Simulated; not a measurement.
**AlN: a strain scan**

This session takes AlN and sets out to see how energy and stress answer to the strain pattern (0, 0, 0, 0, 1, 0).

Computed with an electronic-structure code (DFT PBE, scalar-relativistic, plane waves, PAW, unless a step's input says otherwise).

**1. Starting point**

The structure is cubic, space group F-43m (No. 216). Conventional cell: a = 4.368 Å, b = 4.368 Å, c = 4.368 Å, α = 90.00°, β = 90.00°, γ = 90.00°. Around Al (site symmetry -43m) lie 4 N at 1.89 Å. Around N (site symmetry -43m) lie 4 Al at 1.89 Å.

As a file:

```cif
data_structure
_symmetry_space_group_name_H-M 'F-43m'
_symmetry_Int_Tables_number 216
_cell_length_a 4.3680
_cell_length_b 4.3680
_cell_length_c 4.3680
_cell_angle_alpha 90.000
_cell_angle_beta 90.000
_cell_angle_gamma 90.000
_cell_volume 83.34
loop_
_atom_site_label
_atom_site_type_symbol
_atom_site_symmetry_multiplicity
_atom_site_Wyckoff_symbol
_atom_site_fract_x
_atom_site_fract_y
_atom_site_fract_z
_atom_site_occupancy
Al1 Al 4 a 0.00000 0.00000 0.00000 1
N1 N 4 c 0.25000 0.25000 0.25000 1
```

The structure comes from the Materials Project (structure only).

**2. Probe: one point at the start**

input.yaml

```yaml
crystal:
  lattice:
    - [0.0, 2.1839935596, 2.1839935596]
    - [2.1839935596, 0.0, 2.1839935596]
    - [2.1839935596, 2.1839935596, 0.0]
  atoms:
    - { symbol: Al, position: [0.0, 0.0, 0.0] }
    - { symbol: "N", position: [0.75, 0.75, 0.75] }
basis:
  ecutwfc: 250.0
kpoints:
  mp_grid: { grid: [8, 8, 8] }
hamiltonian:
  xc: pbe
scf:
  occupations: { method: gaussian, width: 0.1 }
output:
  forces: true
  stress: true
  eigenvalues: true
```

The run is started by

```sh
$ dft run input.yaml --threads 1 --pin off --max-ram 2560MiB --backend cpu --events-out ev --progress --plain --runs-dir out
```

Output:

```text
[... 32 lines left out ...]
SCF 1 converged in 6 iterations: F = -923.086160 eV  dr2 = 7.31e-10
SCF converged after 6 iterations
Free energy (F): -923.086160 eV
Harris-Foulkes:  -923.086160 eV  (|F-HF|=4.14e-10)
Internal energy: -923.086160 eV  (E = F + TS)
E sigma→0 (E₀):  -923.086160 eV
Fermi energy:    8.720435 eV
--- Per-component energies (eV) ---
  E_band       = 15.416094
  E_kinetic    = 162.444471
  E_local      = -220.236973  (includes V_loc(G=0)·N_el)
  E_nonlocal   = 51.805424
  E_hartree    = 76.376982
  E_xc         = -103.012411
  E_vxc        = -109.479262  (∫ρ·V_xc dr)
  E_paw        = -593.861310  (= ΣΔE_a)
  E_vpaw       = -21.872689  (= ΣTr[D̂ρ^β])
  E_aug_tail   = 0.001213  (compensation charges beyond the density's cutoff)
  E_ewald      = -296.603555
  E_smearing   = -0.000000  (= −TS)
  E_closure    = -0.000000  (closes the sum)
  Σ components = -923.086160   (vs F -923.086160, Δ=0.00e0)
--- Forces (eV/Å), atoms counted from 1 ---
  atom   1  Al    -0.00000000     0.00000000     0.00000000
  atom   2  N      0.00000000    -0.00000000     0.00000000
  max |Σ_I F_I| component: 2.13e-16 eV/Å
--- Stress (GPa, compression-positive) ---
        8.376574      -0.000000      -0.000000
       -0.000000       8.376574       0.000000
       -0.000000       0.000000       8.376574
  P = ⅓ Tr σ = 8.3766 GPa (83.766 kbar)
--- Band table (eV; the first three rows and the last of 29) ---
  k-point 0: bands = ["-8.1118", "7.1216", "7.1216", "7.1216", "11.0329", "19.7358", "19.7358", "19.7358"]
  k-point 1: bands = ["-7.8852", "5.8626", "7.0362", "7.0362", "12.0353", "19.1097", "19.9007", "19.9007"]
  k-point 2: bands = ["-7.2727", "3.6846", "6.8272", "6.8272", "13.3539", "18.0003", "19.4228", "19.4228"]
  k-point 28: bands = ["-5.4259", "3.1898", "3.5296", "4.3047", "13.0640", "18.3976", "18.9686", "19.1555"]
```

It took 2.4 s on 1 thread of AMD EPYC 7R43 (Zen 3), shared host; peak memory 0.31 GiB.

No relaxation comes first: the listed cell is the starting point.

**3. The reference: the undisturbed cell on the scan's mesh**

input.yaml: that of step 2 with these lines changed.

```diff
@@ -11,3 +11,3 @@
 kpoints:
-  mp_grid: { grid: [8, 8, 8] }
+  mp_grid: { grid: [10, 10, 10] }
 hamiltonian:
@@ -15,3 +15,3 @@
 scf:
-  occupations: { method: gaussian, width: 0.1 }
+  occupations: { method: gaussian, width: 0.05 }
 output:
```

The run is started by

```sh
$ dft run input.yaml --threads 1 --pin off --max-ram 2560MiB --backend cpu --events-out ev --progress --plain --runs-dir out
```

Output, shortened:

```text
Warning: basis.ecutwfc = 250 eV is below the records' recommended 420 eV, and the density's cutoff is lower with it unless basis.ecutrho_ratio is high enough to keep the records' density cutoff: compare with a run at a higher cutoff
Warning: RAYON_NUM_THREADS=1 ignored (pool sized by the plan → 1); use --threads N
[...]
Pseudopotentials: kind: paw
Pseudopotential: Al, paw, valence charge 3, recommended cutoff 420 eV (normal), Al.paw
Pseudopotential: N, paw, valence charge 5, recommended cutoff 420 eV (normal), N.paw
Functional definition: PBE
[...]
Crystal: 2 atoms, lattice volume = 20.835 Å³
Basis set: ecut = 250 eV, 169 PW (Γ), exchange–correlation on 32×32×32 points (8 copies of the dense FFT grid, shifted against one another)
Bands: 8, of which v1, the nominal top of the filled ones, is band 4 counted from 1 (3 counted from 0)
Symmetry: 24 space group operations
Space group: F-43m (ITA 216), of the structure as read, at distance tolerance 2.8e-5 Å
k-points: 47 of 1000 (time reversal used)
[...]
SCF iter   1: F=—  HF=-923.087392 eV  |F-HF|=—  |Δ(HF+E_count)|=         —  Δρ=2.79e-2  dr2=6.07e-2  ethr=1.77e-3  ⟨swp⟩=4.8  Hψ=2700  notcnv=0
[...]
SCF iter   6: F=-923.083778 eV  HF=-923.083778 eV  |F-HF|=4.43e-10  |Δ(HF+E_count)|=   1.71e-9  Δρ=3.73e-6  dr2=7.69e-10  ethr=3.46e-10  ⟨swp⟩=1.9  Hψ=1133  notcnv=0
[...]
SCF converged after 6 iterations
Free energy (F): -923.083778 eV
[...]
E sigma→0 (E₀):  -923.083778 eV
Fermi energy:    8.720013 eV
[...]
--- Forces (eV/Å), atoms counted from 1 ---
  atom   1  Al    -0.00000000     0.00000000     0.00000000
  atom   2  N      0.00000000    -0.00000000    -0.00000000
[...]
--- Stress (GPa, compression-positive) ---
        8.672256       0.000000      -0.000000
        0.000000       8.672256       0.000000
        0.000000       0.000000       8.672256
  P = ⅓ Tr σ = 8.6723 GPa (86.723 kbar)
--- Band table (eV; the first three rows and the last of 47) ---
  k-point 0: bands = ["-8.1124", "7.1209", "7.1209", "7.1209", "11.0324", "19.7358", "19.7358", "19.7358"]
[...]
```

It took 0.96 s on 1 thread of AMD EPYC 7R43 (Zen 3), shared host; peak memory 0.3 GiB.

The reference gives a free energy of -923.0838 eV, pressure 8.67 GPa, largest force 0.000 eV/Å and gap on the mesh 3.20 eV.

**4. Next: a strain scan**

The cell is strained by ε times the Voigt pattern (0, 0, 0, 0, 1, 0) (xx, yy, zz, yz, xz, xy; engineering shear), with fractional coordinates fixed (clamped ions). The stress on the pattern is the sum of the stress components weighted by it, tension positive.

**5. At ε = -0.1500**

input.yaml: that of step 3 with these lines changed.

```diff
@@ -2,5 +2,5 @@
   lattice:
-    - [0.0, 2.1839935596, 2.1839935596]
-    - [2.1839935596, 0.0, 2.1839935596]
-    - [2.1839935596, 2.1839935596, 0.0]
+    - [-0.163799517, 2.1839935596, 2.1839935596]
+    - [2.0201940426, 0.0, 2.0201940426]
+    - [2.1839935596, 2.1839935596, -0.163799517]
   atoms:
```

The run is started by

```sh
$ dft run input.yaml --threads 1 --pin off --max-ram 2560MiB --backend cpu --events-out ev --progress --plain --runs-dir out
```

Output, shortened:

```text
Warning: basis.ecutwfc = 250 eV is below the records' recommended 420 eV, and the density's cutoff is lower with it unless basis.ecutrho_ratio is high enough to keep the records' density cutoff: compare with a run at a higher cutoff
Warning: RAYON_NUM_THREADS=1 ignored (pool sized by the plan → 1); use --threads N
[...]
Pseudopotentials: kind: paw
Pseudopotential: Al, paw, valence charge 3, recommended cutoff 420 eV (normal), Al.paw
Pseudopotential: N, paw, valence charge 5, recommended cutoff 420 eV (normal), N.paw
Functional definition: PBE
[...]
Crystal: 2 atoms, lattice volume = 20.717 Å³
Basis set: ecut = 250 eV, 183 PW (Γ), exchange–correlation on 32×30×32 points (8 copies of the dense FFT grid, shifted against one another)
Bands: 8, of which v1, the nominal top of the filled ones, is band 4 counted from 1 (3 counted from 0)
Symmetry: 4 space group operations
Space group: Imm2 (ITA 44), of the structure as read, at distance tolerance 2.7e-5 Å
k-points: 171 of 1000 (time reversal used)
[...]
SCF iter   1: F=—  HF=-922.733162 eV  |F-HF|=—  |Δ(HF+E_count)|=         —  Δρ=2.79e-2  dr2=5.94e-2  ethr=1.77e-3  ⟨swp⟩=4.6  Hψ=9646  notcnv=0
[...]
SCF iter   6: F=-922.730069 eV  HF=-922.730069 eV  |F-HF|=4.43e-9  |Δ(HF+E_count)|=   2.00e-8  Δρ=1.06e-5  dr2=1.45e-8  ethr=1.25e-9  ⟨swp⟩=3.8  Hψ=4314  notcnv=0
[...]
SCF converged after 6 iterations
Free energy (F): -922.730069 eV
[...]
E sigma→0 (E₀):  -922.730069 eV
Fermi energy:    8.776140 eV
[...]
--- Forces (eV/Å), atoms counted from 1 ---
  atom   1  Al    -0.00000000     1.84285342    -0.00000000
  atom   2  N      0.00000000    -1.84293229     0.00000000
[...]
--- Stress (GPa, compression-positive) ---
       15.202617       0.000000      36.669792
        0.000000      12.544100       0.000000
       36.669792       0.000000      15.202617
  P = ⅓ Tr σ = 14.3164 GPa (143.164 kbar)
--- Band table (eV; the first three rows and the last of 171) ---
  k-point 0: bands = ["-8.1113", "6.7107", "7.0537", "7.5696", "10.7170", "17.9101", "20.4326", "21.9906"]
[...]
```

Wall time 2.3 s (1 thread of AMD EPYC 7R43 (Zen 3), shared host); peak memory 0.32 GiB.

**6. At ε = 0.1125**

input.yaml: that of step 5 with these lines changed.

```diff
@@ -2,5 +2,5 @@
   lattice:
-    - [-0.163799517, 2.1839935596, 2.1839935596]
-    - [2.0201940426, 0.0, 2.0201940426]
-    - [2.1839935596, 2.1839935596, -0.163799517]
+    - [0.1228496377, 2.1839935596, 2.1839935596]
+    - [2.3068431973, 0.0, 2.3068431973]
+    - [2.1839935596, 2.1839935596, 0.1228496377]
   atoms:
```

The run is started by

```sh
$ dft run input.yaml --threads 1 --pin off --max-ram 2560MiB --backend cpu --events-out ev --progress --plain --runs-dir out
```

Output, shortened:

```text
Warning: basis.ecutwfc = 250 eV is below the records' recommended 420 eV, and the density's cutoff is lower with it unless basis.ecutrho_ratio is high enough to keep the records' density cutoff: compare with a run at a higher cutoff
Warning: RAYON_NUM_THREADS=1 ignored (pool sized by the plan → 1); use --threads N
[...]
Pseudopotentials: kind: paw
Pseudopotential: Al, paw, valence charge 3, recommended cutoff 420 eV (normal), Al.paw
Pseudopotential: N, paw, valence charge 5, recommended cutoff 420 eV (normal), N.paw
Functional definition: PBE
[...]
Crystal: 2 atoms, lattice volume = 20.769 Å³
Basis set: ecut = 250 eV, 171 PW (Γ), exchange–correlation on 32×36×32 points (8 copies of the dense FFT grid, shifted against one another)
Bands: 8, of which v1, the nominal top of the filled ones, is band 4 counted from 1 (3 counted from 0)
Symmetry: 4 space group operations
Space group: Imm2 (ITA 44), of the structure as read, at distance tolerance 2.7e-5 Å
k-points: 171 of 1000 (time reversal used)
[...]
SCF iter   1: F=—  HF=-922.894094 eV  |F-HF|=—  |Δ(HF+E_count)|=         —  Δρ=2.79e-2  dr2=5.97e-2  ethr=1.77e-3  ⟨swp⟩=4.6  Hψ=9712  notcnv=0
[...]
SCF iter   6: F=-922.890367 eV  HF=-922.890367 eV  |F-HF|=1.21e-10  |Δ(HF+E_count)|=   7.29e-9  Δρ=2.37e-6  dr2=6.38e-10  ethr=2.04e-10  ⟨swp⟩=1.8  Hψ=4104  notcnv=0
[...]
SCF converged after 6 iterations
Free energy (F): -922.890367 eV
[...]
E sigma→0 (E₀):  -922.890367 eV
Fermi energy:    8.774574 eV
[...]
--- Forces (eV/Å), atoms counted from 1 ---
  atom   1  Al     0.00000000    -1.36432917     0.00000000
  atom   2  N     -0.00000000     1.36421861    -0.00000000
[...]
--- Stress (GPa, compression-positive) ---
       12.343664      -0.000000     -26.849096
       -0.000000      10.877062      -0.000000
      -26.849096      -0.000000      12.343664
  P = ⅓ Tr σ = 11.8548 GPa (118.548 kbar)
--- Band table (eV; the first three rows and the last of 171) ---
  k-point 0: bands = ["-8.1114", "6.9094", "7.0880", "7.4324", "10.8509", "18.3901", "20.1406", "21.3686"]
[...]
```

It took 2.2 s on 1 thread of AMD EPYC 7R43 (Zen 3), shared host; peak memory 0.33 GiB.

(Continued in part 2 of 2.)
